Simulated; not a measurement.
# CrW: spin spirals

Aim: the energy of flat spin spirals in CrW along Γ to Y, by the generalised Bloch theorem, without spin-orbit coupling. Methods of the runs shown: PAW.

Method: DFT, LDA, PAW with the program's default frozen-core files, scalar-relativistic.

## (1) The system as given

Symmetry: Cmmm, No. 65, orthorhombic system. Conventional cell: a = 3.058 Å, b = 4.382 Å, c = 4.218 Å, α = 90.00°, β = 90.00°, γ = 90.00°. Around Cr (site symmetry mmm) lie 4 W at 2.60 Å and 4 Cr at 2.67 Å. W (site symmetry mmm) has 4 Cr at 2.60 Å and 4 W at 2.67 Å as nearest neighbours.

Coordinates:

```
Cr W
1.0
     1.52897   -2.19122    0.00000
     1.52897    2.19122    0.00000
     0.00000    0.00000    4.21810
Cr W
1 1
Direct
  0.00000 0.00000 0.00000
  0.50000 0.50000 0.50000
```

Atoms are numbered in the order of the input: Cr1, W2.

## (2) Free moments from the typed start, PAW

Input file input.yaml:

```yaml
crystal:
  lattice:
    - [1.528967, -2.1912249199, 0.0]
    - [1.528967, 2.1912249199, 0.0]
    - [0.0, 0.0, 4.2180955965]
  atoms:
    - { symbol: Cr, position: [0.0, 0.0, 0.0], spin: 3.0 }
    - { symbol: W, position: [0.5, 0.5, 0.5], spin: 1.0 }
magnetization:
  spin_polarized: true
kpoints:
  mp_grid: { grid: [12, 12, 6] }
scf:
  occupations: { method: fermi_dirac, width: 0.03 }
  lower_state_search: "off"
hamiltonian:
  xc: lda
  pseudopotentials: { kind: paw }
output:
  forces: true
  stress: true
  eigenvalues: true
  write_density: true
  write_potential: true
  elf: true
  volumetric_format: npy
```

Command:

```
dft run input.yaml --threads 2 --pin off --max-ram 5120MiB --backend cpu --events-out ev --progress --plain --runs-dir out
```

The log of the run:

```text
Engine: dft
Pseudopotentials: kind: paw
Pseudopotential: Cr, paw, valence charge 14, recommended cutoff 420 eV (normal)
Pseudopotential: W, paw, valence charge 14, recommended cutoff 420 eV (normal)
Functional definition: SPW92
  exchange = slater_x
  correlation = pw_c
Crystal: 2 atoms, lattice volume = 28.264 Å³
Basis set: ecut = 420 eV, 561 PW (Γ)
Bands: 20, of which v1, the nominal top of the filled ones, is band 14 counted from 1 (13 counted from 0)
Symmetry: 8 space group operations
Space group: Cmmm (ITA 65), of the structure as read, at distance tolerance 3.0e-5 Å
Magnetic group: BNS 65.481 (UNI 579), of the structure as read, at distance tolerance 3.0e-5 Å
k-points: 172 of 864
Non-local potential: Cr, projectors of the file, l = 0: 3, l = 1: 2, l = 2: 3, l = 3: 1
Non-local potential: W, projectors of the file, l = 0: 3, l = 1: 2, l = 2: 2, l = 3: 1
PAW form: soft (Blöchl's): semilocal exchange-correlation on the pseudo side does not see the compensation charge
PAW frozen core: Cr, regenerated for the run's functional, and the local potential with it (the file was generated under x = pbe(κ = 0.804, μ = 0.2195149727645171), c = pbe(β = 0.06672455060314922))
PAW frozen core: W, regenerated for the run's functional, and the local potential with it (the file was generated under x = pbe(κ = 0.804, μ = 0.2195149727645171), c = pbe(β = 0.06672455060314922))
PAW one-centre angular grid: Cr, 590 points (default); XC on 64 Gauss nodes
PAW one-centre angular grid: W, 590 points (default); XC on 64 Gauss nodes
Initial density: superposition of atomic densities (chi_scale 0.1, normalization cell)
Starting moments: Σ|m| = 4 μB on 2 of 2 sites
Initial wavefunctions: pseudopotential atomic-orbital guess
Functional: x = slater, c = lda
SCF iter   1: F=—  HF=-13455.320123 eV  |F-HF|=—  |Δ(HF+E_count)|=         —  Δρ=2.88e-1 (↑2.88e-1 ↓7.92e-2)  dr2=3.31e1  dr2_m=6.08e0  M=0.794 μB ∫|m|=0.937 μB  β_m=0.30  ethr=3.10e-3  ⟨swp⟩=5.5  Hψ=27078  notcnv=0
preconditioner: auto → none  [metal: Δε(μ)=0.005 eV  Ē_g=6.716 eV  σ=0.030 eV  W_gap=0.04  n_scr=6 (ndim 8)  ℏωp=24.2 eV  f_vac=0.000  D(μ)=1.54/eV (n_scr^D=18)  sad-step TF]
SCF iter   2: F=—  HF=-13452.343738 eV  |F-HF|=—  |Δ(HF+E_count)|=    2.98e0  Δρ=9.10e-2 (↑8.04e-2 ↓9.10e-2)  dr2=1.38e0  dr2_m=1.60e0  M=1.051 μB ∫|m|=1.376 μB  β_m=0.30  ethr=3.10e-3  ⟨swp⟩=3.0  Hψ=17233  notcnv=0  defer=342
SCF iter   3: F=—  HF=-13452.307719 eV  |F-HF|=—  |Δ(HF+E_count)|=   3.60e-2  Δρ=9.83e-2 (↑9.83e-2 ↓5.81e-2)  dr2=1.26e0  dr2_m=1.47e0  M=0.733 μB ∫|m|=1.057 μB  β_m=0.30  ethr=3.10e-3  ⟨swp⟩=2.3  Hψ=11977  notcnv=0  defer=307
SCF iter   4: F=—  HF=-13452.313245 eV  |F-HF|=—  |Δ(HF+E_count)|=   5.53e-3  Δρ=6.73e-2 (↑3.43e-2 ↓6.73e-2)  dr2=4.45e-1  dr2_m=6.28e-1  M=0.749 μB ∫|m|=1.109 μB  β_m=0.30  ethr=3.10e-3  ⟨swp⟩=2.1  Hψ=10067  notcnv=0  defer=307
SCF iter   5: F=—  HF=-13452.432709 eV  |F-HF|=—  |Δ(HF+E_count)|=   1.19e-1  Δρ=7.19e-2 (↑7.19e-2 ↓3.31e-2)  dr2=7.12e-1  dr2_m=6.80e-1  M=0.518 μB ∫|m|=0.840 μB  β_m=0.30  ethr=1.59e-3  ⟨swp⟩=2.3  Hψ=14598  notcnv=0  defer=302
SCF iter   6: F=—  HF=-13452.434533 eV  |F-HF|=—  |Δ(HF+E_count)|=   1.82e-3  Δρ=4.25e-2 (↑3.05e-2 ↓4.25e-2)  dr2=6.30e-2  dr2_m=3.43e-1  M=0.500 μB ∫|m|=0.818 μB  β_m=0.30  ethr=1.59e-3  ⟨swp⟩=2.1  Hψ=9783  notcnv=0  defer=300
SCF iter   7: F=—  HF=-13452.473154 eV  |F-HF|=—  |Δ(HF+E_count)|=   3.86e-2  Δρ=3.42e-2 (↑3.42e-2 ↓3.12e-2)  dr2=3.59e-3  dr2_m=2.76e-1  M=0.397 μB ∫|m|=0.699 μB  β_m=0.30  ethr=2.25e-4  ⟨swp⟩=2.1  Hψ=10896  notcnv=0  defer=289
Mixer restart at iter 7: flushing history
spin-set hold released at iteration 7 (site moments contracting): the magnetisation degrees of freedom join the quasi-Newton model from the next iteration; the mixer history was flushed
SCF iter   8: F=—  HF=-13452.504719 eV  |F-HF|=—  |Δ(HF+E_count)|=   3.16e-2  Δρ=2.98e-2 (↑2.36e-2 ↓2.98e-2)  dr2=2.67e-2  dr2_m=1.83e-1  M=0.351 μB ∫|m|=0.626 μB  β_m=0.65  ethr=1.28e-5  ⟨swp⟩=2.2  Hψ=11460  notcnv=0  defer=293
SCF iter   9: F=—  HF=-13453.009038 eV  |F-HF|=—  |Δ(HF+E_count)|=   5.04e-1  Δρ=7.44e-2 (↑7.44e-2 ↓3.62e-2)  dr2=5.78e0  dr2_m=1.14e-1  M=0.142 μB ∫|m|=0.346 μB  β_m=0.09  ethr=1.28e-5  ⟨swp⟩=3.8  Hψ=18085  notcnv=0  defer=291  recentre
SCF iter  10: F=—  HF=-13452.527534 eV  |F-HF|=—  |Δ(HF+E_count)|=   4.82e-1  Δρ=2.25e-2 (↑2.25e-2 ↓2.20e-2)  dr2=3.18e-4  dr2_m=1.28e-1  M=0.284 μB ∫|m|=0.529 μB  β_m=0.23  ethr=1.28e-5  ⟨swp⟩=3.1  Hψ=18241  notcnv=0  defer=307
SCF iter  11: F=—  HF=-13452.574745 eV  |F-HF|=—  |Δ(HF+E_count)|=   4.72e-2  Δρ=8.27e-3 (↑6.45e-3 ↓8.27e-3)  dr2=1.86e-3  dr2_m=1.37e-2  M=0.093 μB ∫|m|=0.234 μB  β_m=0.31  ethr=1.13e-6  ⟨swp⟩=3.1  Hψ=15304  notcnv=0  defer=311
SCF iter  12: F=—  HF=-13452.580291 eV  |F-HF|=—  |Δ(HF+E_count)|=   5.55e-3  Δρ=3.66e-3 (↑3.52e-3 ↓3.66e-3)  dr2=6.47e-4  dr2_m=3.13e-3  M=0.017 μB ∫|m|=0.095 μB  β_m=0.66  ethr=1.13e-6  ⟨swp⟩=2.8  Hψ=13191  notcnv=0  defer=311
SCF iter  13: F=—  HF=-13452.582680 eV  |F-HF|=—  |Δ(HF+E_count)|=   2.39e-3  Δρ=1.49e-3 (↑1.49e-3 ↓9.02e-4)  dr2=1.31e-3  dr2_m=2.69e-4  M=0.002 μB ∫|m|=0.024 μB  β_m=0.70  ethr=1.13e-6  ⟨swp⟩=2.2  Hψ=12032  notcnv=0  defer=307
SCF iter  14: F=—  HF=-13452.582747 eV  |F-HF|=—  |Δ(HF+E_count)|=   6.78e-5  Δρ=2.38e-4 (↑2.38e-4 ↓1.60e-4)  dr2=5.30e-6  dr2_m=8.62e-6  M=0.001 μB ∫|m|=0.005 μB  β_m=0.71  ethr=1.13e-6  ⟨swp⟩=2.1  Hψ=8746  notcnv=0  defer=307
SCF iter  15: F=—  HF=-13452.582756 eV  |F-HF|=—  |Δ(HF+E_count)|=   8.22e-6  Δρ=7.26e-5 (↑5.60e-5 ↓7.26e-5)  dr2=3.21e-7  dr2_m=9.53e-7  M=0.000 μB ∫|m|=0.001 μB  β_m=0.84  ethr=1.89e-8  ⟨swp⟩=2.0  Hψ=11363  notcnv=0  defer=305
iter 16 did not close the SCF: its close was put off for a magnetic moment that had not settled (scf_convergence_deferred on its scf_iter line)
SCF iter  16: F=-13452.582757 eV  HF=-13452.582757 eV  |F-HF|=4.04e-8  |Δ(HF+E_count)|=   9.21e-7  Δρ=1.57e-5 (↑1.05e-5 ↓1.57e-5)  dr2=5.57e-8  dr2_m=3.12e-8  M=-0.000 μB ∫|m|=0.000 μB  β_m=0.80  ethr=3.57e-10  ⟨swp⟩=12.3  Hψ=45911  notcnv=0
iter 17 did not close the SCF: its close was put off for a magnetic moment that had not settled (scf_convergence_deferred on its scf_iter line)
SCF iter  17: F=-13452.582757 eV  HF=-13452.582757 eV  |F-HF|=2.42e-8  |Δ(HF+E_count)|=   3.92e-9  Δρ=4.22e-6 (↑4.22e-6 ↓4.02e-6)  dr2=2.51e-8  dr2_m=2.59e-10  M=0.000 μB ∫|m|=0.000 μB  β_m=0.70  ethr=1.99e-10  ⟨swp⟩=5.6  Hψ=35719  notcnv=0
iter 18 did not close the SCF: its close was put off for a magnetic moment that had not settled (scf_convergence_deferred on its scf_iter line)
SCF iter  18: F=-13452.582757 eV  HF=-13452.582757 eV  |F-HF|=2.76e-9  |Δ(HF+E_count)|=   3.95e-9  Δρ=1.46e-6 (↑1.46e-6 ↓1.41e-6)  dr2=3.02e-9  dr2_m=1.15e-10  M=0.000 μB ∫|m|=0.000 μB  β_m=0.75  ethr=8.97e-11  ⟨swp⟩=5.8  Hψ=31674  notcnv=0
SCF iter  19: F=-13452.582757 eV  HF=-13452.582757 eV  |F-HF|=2.18e-11  |Δ(HF+E_count)|=  1.27e-10  Δρ=2.25e-7 (↑2.25e-7 ↓1.92e-7)  dr2=3.01e-11  dr2_m=7.81e-12  M=-0.000 μB ∫|m|=0.000 μB  ethr=1.08e-11  ⟨swp⟩=5.0  Hψ=27904  notcnv=0
WARN: the starting moments were not kept: the SCF closed with an absolute magnetisation of 2.8e-6 μB, where they sum to 4 μB in size (2 sites). That is at most 0.1 of that sum. Measured as dr2_m measures the in/out step, that magnetisation stands 2.9e-12 eV from none, at or under the dr2_threshold of 1.0e-7 eV: it is no larger than a step whose dr2_m would equal this threshold. The system may hold no moment; this SCF shows only that its start led to no more than that. To try another start: raise the starting moments (crystal.atoms[].spin, magnetization.per_species, magnetization.initial_magnetization, or on a non-collinear deck that types none of these the spinor_matrix: blocks that start its atoms; where the total moment is fixed, keep their sum and leave initial_magnetization as it is; typed ones take the place of any that the run laid by itself, positive ones on a crystal's lanthanoids without a Hubbard term where scf.initial_density.shell_occupations: [] is typed) or, if the notice of its spin-set hold's release reads "site moments contracting" or "site moments show no strong build", lengthen the hold (scf.mixing.spin_hold: { on: { confirm: 4 } }). Each may lead to a state that holds a moment. A second SCF, from the converged charge density, with the starting moments and any scf.initial_density.shell_occupations laid on it anew, would have followed, and was not run: the deck does not ask for one (magnetization.retry_lost_moments is false, the default). To let it run, set magnetization.retry_lost_moments: true and run the deck again, where that key's refused combinations let it; where memory then withholds it, that run's warning says so.
SCF 1 converged in 19 iterations: F = -13452.582757 eV  dr2 = 3.01e-11
SCF converged after 19 iterations
Magnetization: -0.0000 μB (14.0000 up, 14.0000 down)
Absolute magnetization: 0.0000 μB (∫|ρ↑−ρ↓|, with the PAW one-centre terms)
Spin contamination: 0.0000 ħ² per cell (⟨S²⟩ above its minimum at these occupations)
Per-site moments (μB) at R_I (Å): [(-1.387214012269227e-6, 1.0745464830354798), (8.127734104570369e-7, 1.0745464830354798)]
Free energy (F): -13452.582757 eV
Harris-Foulkes:  -13452.582757 eV  (|F-HF|=2.18e-11)
Internal energy: -13452.578912 eV  (E = F + TS)
E sigma→0 (E₀):  -13452.580834 eV
Entropy (-TS):   -0.003845 eV (-1.922 meV/atom)
Fermi energy:    20.074119 eV
--- Per-component energies (eV) ---
  E_band       = -245.685597
  E_kinetic    = 792.667827
  E_local      = -1878.536168  (includes V_loc(G=0)·N_el)
  E_nonlocal   = 89.080961
  E_hartree    = 768.384967
  E_xc         = -403.645500
  E_vxc        = -416.710884  (∫ρ·V_xc dr)
  E_paw        = -9449.781738  (= ΣΔE_a)
  E_vpaw       = -368.957515  (= ΣTr[D̂ρ^β])
  E_aug_tail   = 0.000282  (compensation charges beyond the density's cutoff)
  E_ewald      = -3371.397820
  E_core_change = 0.648278  (= ΣΔE_core)
  E_smearing   = -0.003845  (= −TS)
  E_closure    = 0.000000  (closes the sum)
  Σ components = -13452.582757   (vs F -13452.582757, Δ=0.00e0)
--- Forces (eV/Å), atoms counted from 1 ---
  atom   1  Cr     0.00000000    -0.00000000     0.00000000
  atom   2  W      0.00000000    -0.00000000     0.00000000
  max |Σ_I F_I| component: 3.45e-30 eV/Å
--- Stress (GPa, compression-positive) ---
      -15.087016       0.000000       0.000000
        0.000000     -16.017571       0.000000
        0.000000       0.000000     -15.891332
  P = ⅓ Tr σ = -15.6653 GPa (-156.653 kbar)
--- Band table (eV; the first three rows and the last of 344) ---
  k-point 0 ↑: bands = ["-53.7486", "-51.0426", "-22.7869", "-22.5981", "-22.4974", "-17.9909", "-17.4975", "-17.2640", "11.3713", "14.9298", "17.1342", "18.8933", "19.1635", "19.3974", "20.8229", "20.9024", "21.4416", "22.5448", "23.3950", "24.7087"]
  k-point 1 ↑: bands = ["-53.7480", "-51.0434", "-22.7757", "-22.5970", "-22.4974", "-18.0102", "-17.4999", "-17.2640", "11.6526", "15.0089", "17.2309", "19.1413", "19.1774", "19.2550", "20.3491", "20.8046", "21.0881", "22.3918", "23.3381", "24.1745"]
  k-point 2 ↑: bands = ["-53.7469", "-51.0450", "-22.7532", "-22.5949", "-22.4974", "-18.0489", "-17.5048", "-17.2638", "12.3542", "15.0966", "17.4759", "18.9205", "19.0890", "19.2399", "19.8144", "20.6174", "20.7689", "22.0889", "22.9954", "23.2285"]
  k-point 171 ↓: bands = ["-53.5835", "-50.9738", "-22.8812", "-22.7479", "-22.6745", "-18.6645", "-18.0634", "-17.8109", "15.0062", "16.1849", "17.2833", "17.7587", "19.5036", "19.7518", "19.9951", "21.1129", "21.9334", "26.5130", "26.5379", "27.6173"]
```

Wall time 17 s (2 threads of Arm Neoverse V1, shared host); peak memory 0.42 GiB.

Result: total moment 0.00 μB; site moments Cr1 0.00, W2 0.00 μB; pressure -15.67 GPa; no gap.

The fields are shown in the conventional cell of this run's space group, carried over from its grid by interpolation.

Density in a lattice plane of the grid's cell (edges 3.06 and 4.22 Å, at 0.000 of the third edge), which holds Cr and W.

Values in e/Å³, 12 rows by 8 columns:
```
12.07  5.95  0.80  0.27  0.24  0.27  0.80  5.95
 2.36  1.34  0.46  0.31  0.30  0.31  0.46  1.34
 0.44  0.41  0.41  0.52  0.62  0.52  0.41  0.41
 0.31  0.35  0.65  1.87  2.72  1.87  0.65  0.35
 0.30  0.38  1.39  4.57  5.23  4.57  1.39  0.38
 0.29  0.39  1.92  5.32  3.57  5.32  1.92  0.39
 0.30  0.38  1.39  4.57  5.23  4.57  1.39  0.38
 0.31  0.35  0.65  1.87  2.72  1.87  0.65  0.35
 0.44  0.41  0.41  0.52  0.62  0.52  0.41  0.41
 2.36  1.34  0.46  0.31  0.30  0.31  0.46  1.34
12.07  5.95  0.80  0.27  0.24  0.27  0.80  5.95
22.66 10.62  1.15  0.26  0.22  0.26  1.15 10.62
```
Columns run along the first of these edges and rows up along the second, over one cell in 8 and 12 even steps from the bottom left corner. Atoms in the plane (fractional): Cr at (0.00, 0.00), W at (0.50, 0.50).

ELF in the same plane.

Ten even steps from ' ' (0.00) to '@' (0.95):
```
@@@@%%**--....::--==--::....--**%%@@
%%%%##++--..::--======--::..--++##%%
++++==--::::::--======--::::::--==++
::::::::::------------------::::::::
::::::--------------------------::::
--------------====++====------------
====--::::==++**######**++==::::--==
==--::::--++####******####++--::::--
==--::::--**##++--..--++##**--::::--
----::::--****==..  ..==****--::::--
==--::::--**##++--..--++##**--::::--
==--::::--++####******####++--::::--
====--::::==++**######**++==::::--==
--------------====++====------------
::::::--------------------------::::
::::::::::------------------::::::::
++++==--::::::--======--::::::--==++
%%%%##++--..::--======--::..--++##%%
@@@@%%**--....::--==--::....--**%%@@
@@@@@@##==......--==--......==##@@@@
```
Columns run along the first of these edges and rows up along the second, over one cell in 18 and 20 even steps from the bottom left corner. Atoms in the plane (fractional): Cr at (0.00, 0.00), W at (0.50, 0.50).

Both are smooth fields of the valence electrons: close to the nuclei they are not physical.

Outside the cores ELF peaks at 0.51 between the atoms, 1.6 Å from Cr.

## (3) Spiral at q = 0, PAW

Input file input.yaml:

```yaml
crystal:
  lattice:
    - [1.528967, -2.1912249199, 0.0]
    - [1.528967, 2.1912249199, 0.0]
    - [0.0, 0.0, 4.2180955965]
  atoms:
    - { symbol: Cr, position: [0.0, 0.0, 0.0], spin: 3.0, spin_axis: [1.0, 0.0, 0.0] }
    - { symbol: W, position: [0.5, 0.5, 0.5], spin: 1.0, spin_axis: [1.0, 0.0, 0.0] }
magnetization:
  noncollinear: true
  spin_spiral: { q: [0.0, 0.0, 0.0] }
kpoints:
  mp_grid: { grid: [12, 12, 6] }
scf:
  occupations: { method: fermi_dirac, width: 0.03 }
  lower_state_search: "off"
hamiltonian:
  xc: lda
  pseudopotentials: { kind: paw }
output:
  eigenvalues: false
```

Command:

```
dft run input.yaml --threads 2 --pin off --max-ram 5120MiB --backend cpu --events-out ev --progress --plain --runs-dir out
```

The log of the run, shortened:

```text
settings of this run that can trade accuracy for cost: output.eigenvalues: false. Do not mix this run's numbers with those of runs without the same settings; the input reference describes each key
[...]
[... 4 set-up lines as earlier in the session ...]
[...]
Crystal: 2 atoms, lattice volume = 28.264 Å³
Basis set: ecut = 420 eV, 561 PW (Γ)
Bands: 36, of which v1, the nominal top of the filled ones, is band 28 counted from 1 (27 counted from 0)
[... 1 set-up line as earlier in the session ...]
k-points: 172 of 864
Spin spiral: q = (0, 0, 0) of the reciprocal vectors; moments are told in the frame that turns with it, a site's in that at the site
[...]
Starting moments: Σ|m| = 4 μB on 2 of 2 sites
[...]
SCF iter  19: F=-13452.582757 eV  HF=-13452.582757 eV  |F-HF|=5.82e-11  |Δ(HF+E_count)|=   2.33e-9  Δρ=6.05e-7  dr2=8.03e-11  dr2_m=2.36e-11  ethr=3.10e-11  |M|=1.46e-7 ∫|m|=3.83e-6 μB  |m|>n=0.0e0 m-floor=0.0e0 τ_xc=8.1e-32  ⟨swp⟩=1.0  Hψ=15589  notcnv=0
WARN: the starting moments were not kept: the SCF closed with an absolute magnetisation of 3.8e-6 μB, where they sum to 4 μB in size (2 sites). That is at most 0.1 of that sum. Measured as dr2_m measures the in/out step, that magnetisation stands 4.9e-12 eV from none, at or under the [...]
SCF converged after 19 iterations
Magnetization: |M| = 0.0000 μB,  M = (-0.0000, +0.0000, +0.0000) μB
Absolute magnetization: 0.0000 μB (∫|m|, with the PAW one-centre terms)
  site 0: m = (-0.0000, +0.0000, +0.0000) μB, |m| = 0.0000 μB  (R = 1.07 Å)
  site 1: m = (+0.0000, -0.0000, +0.0000) μB, |m| = 0.0000 μB  (R = 1.07 Å)
Free energy (F): -13452.582757 eV
[...]
E sigma→0 (E₀):  -13452.580834 eV
Entropy (-TS):   -0.003845 eV (-1.922 meV/atom)
Fermi energy:    20.074118 eV
[...]
settings of this run that can trade accuracy for cost: output.eigenvalues: false. Do not mix this run's numbers with those of runs without the same settings; the input reference describes each key
```

Wall time 56 s (2 threads of Arm Neoverse V1, shared host); peak memory 0.55 GiB.

Read from it: moment of the cell in the turning frame 0.00 μB; the starting moments were lost.

## (4) Spiral at 0.167 of the way from Γ to Y, PAW

Edit input.yaml of step 3 so:

```diff
@@ -10,5 +10,5 @@
   noncollinear: true
-  spin_spiral: { q: [0.0, 0.0, 0.0] }
+  spin_spiral: { q: [-0.0833333333, 0.0833333333, 0.0] }
 kpoints:
-  mp_grid: { grid: [12, 12, 6] }
+  mp_grid: { grid: [12, 12, 6], shift: [0.5, 0.5, 0.0] }
 scf:
```

Command:

```
dft run input.yaml --threads 2 --pin off --max-ram 5120MiB --backend cpu --events-out ev --progress --plain --runs-dir out
```

The log of the run, shortened:

```text
settings of this run that can trade accuracy for cost: output.eigenvalues: false. Do not mix this run's numbers with those of runs without the same settings; the input reference describes each key
[...]
[... 4 set-up lines as earlier in the session ...]
[...]
Crystal: 2 atoms, lattice volume = 28.264 Å³
Basis set: ecut = 420 eV, 561 PW (Γ)
Bands: 36, of which v1, the nominal top of the filled ones, is band 28 counted from 1 (27 counted from 0)
Symmetry: 4 space group operations
k-points: 168 of 864
Spin spiral: q = (-0.0833333333, 0.0833333333, 0) of the reciprocal vectors; moments are told in the frame that turns with it, a site's in that at the site
[...]
Starting moments: Σ|m| = 4 μB on 2 of 2 sites
[...]
SCF iter  18: F=-13452.582757 eV  HF=-13452.582757 eV  |F-HF|=1.48e-9  |Δ(HF+E_count)|=  3.11e-10  Δρ=1.95e-6  dr2=1.53e-9  dr2_m=2.31e-11  ethr=1.52e-11  |M|=1.21e-6 ∫|m|=5.77e-6 μB  |m|>n=0.0e0 m-floor=0.0e0 τ_xc=2.9e-29  ⟨swp⟩=1.0  Hψ=14996  notcnv=0
WARN: the starting moments were not kept: the SCF closed with an absolute magnetisation of 5.7e-6 μB, where they sum to 4 μB in size (2 sites). That is at most 0.1 of that sum. Measured as dr2_m measures the in/out step, that magnetisation stands 1.4e-11 eV from none, at or under the [...]
SCF converged after 18 iterations
Magnetization: |M| = 0.0000 μB,  M = (-0.0000, +0.0000, +0.0000) μB
Absolute magnetization: 0.0000 μB (∫|m|, with the PAW one-centre terms)
  site 0: m = (-0.0000, +0.0000, +0.0000) μB, |m| = 0.0000 μB  (R = 1.07 Å)
  site 1: m = (+0.0000, -0.0000, +0.0000) μB, |m| = 0.0000 μB  (R = 1.07 Å)
Free energy (F): -13452.582757 eV
[...]
E sigma→0 (E₀):  -13452.580834 eV
Entropy (-TS):   -0.003845 eV (-1.922 meV/atom)
Fermi energy:    20.074111 eV
[...]
settings of this run that can trade accuracy for cost: output.eigenvalues: false. Do not mix this run's numbers with those of runs without the same settings; the input reference describes each key
```

It took 52 s on 2 threads of Arm Neoverse V1, shared host; peak memory 0.55 GiB.

Read from it: moment of the cell in the turning frame 0.00 μB; the starting moments were lost.

[end of part 1 of 2]
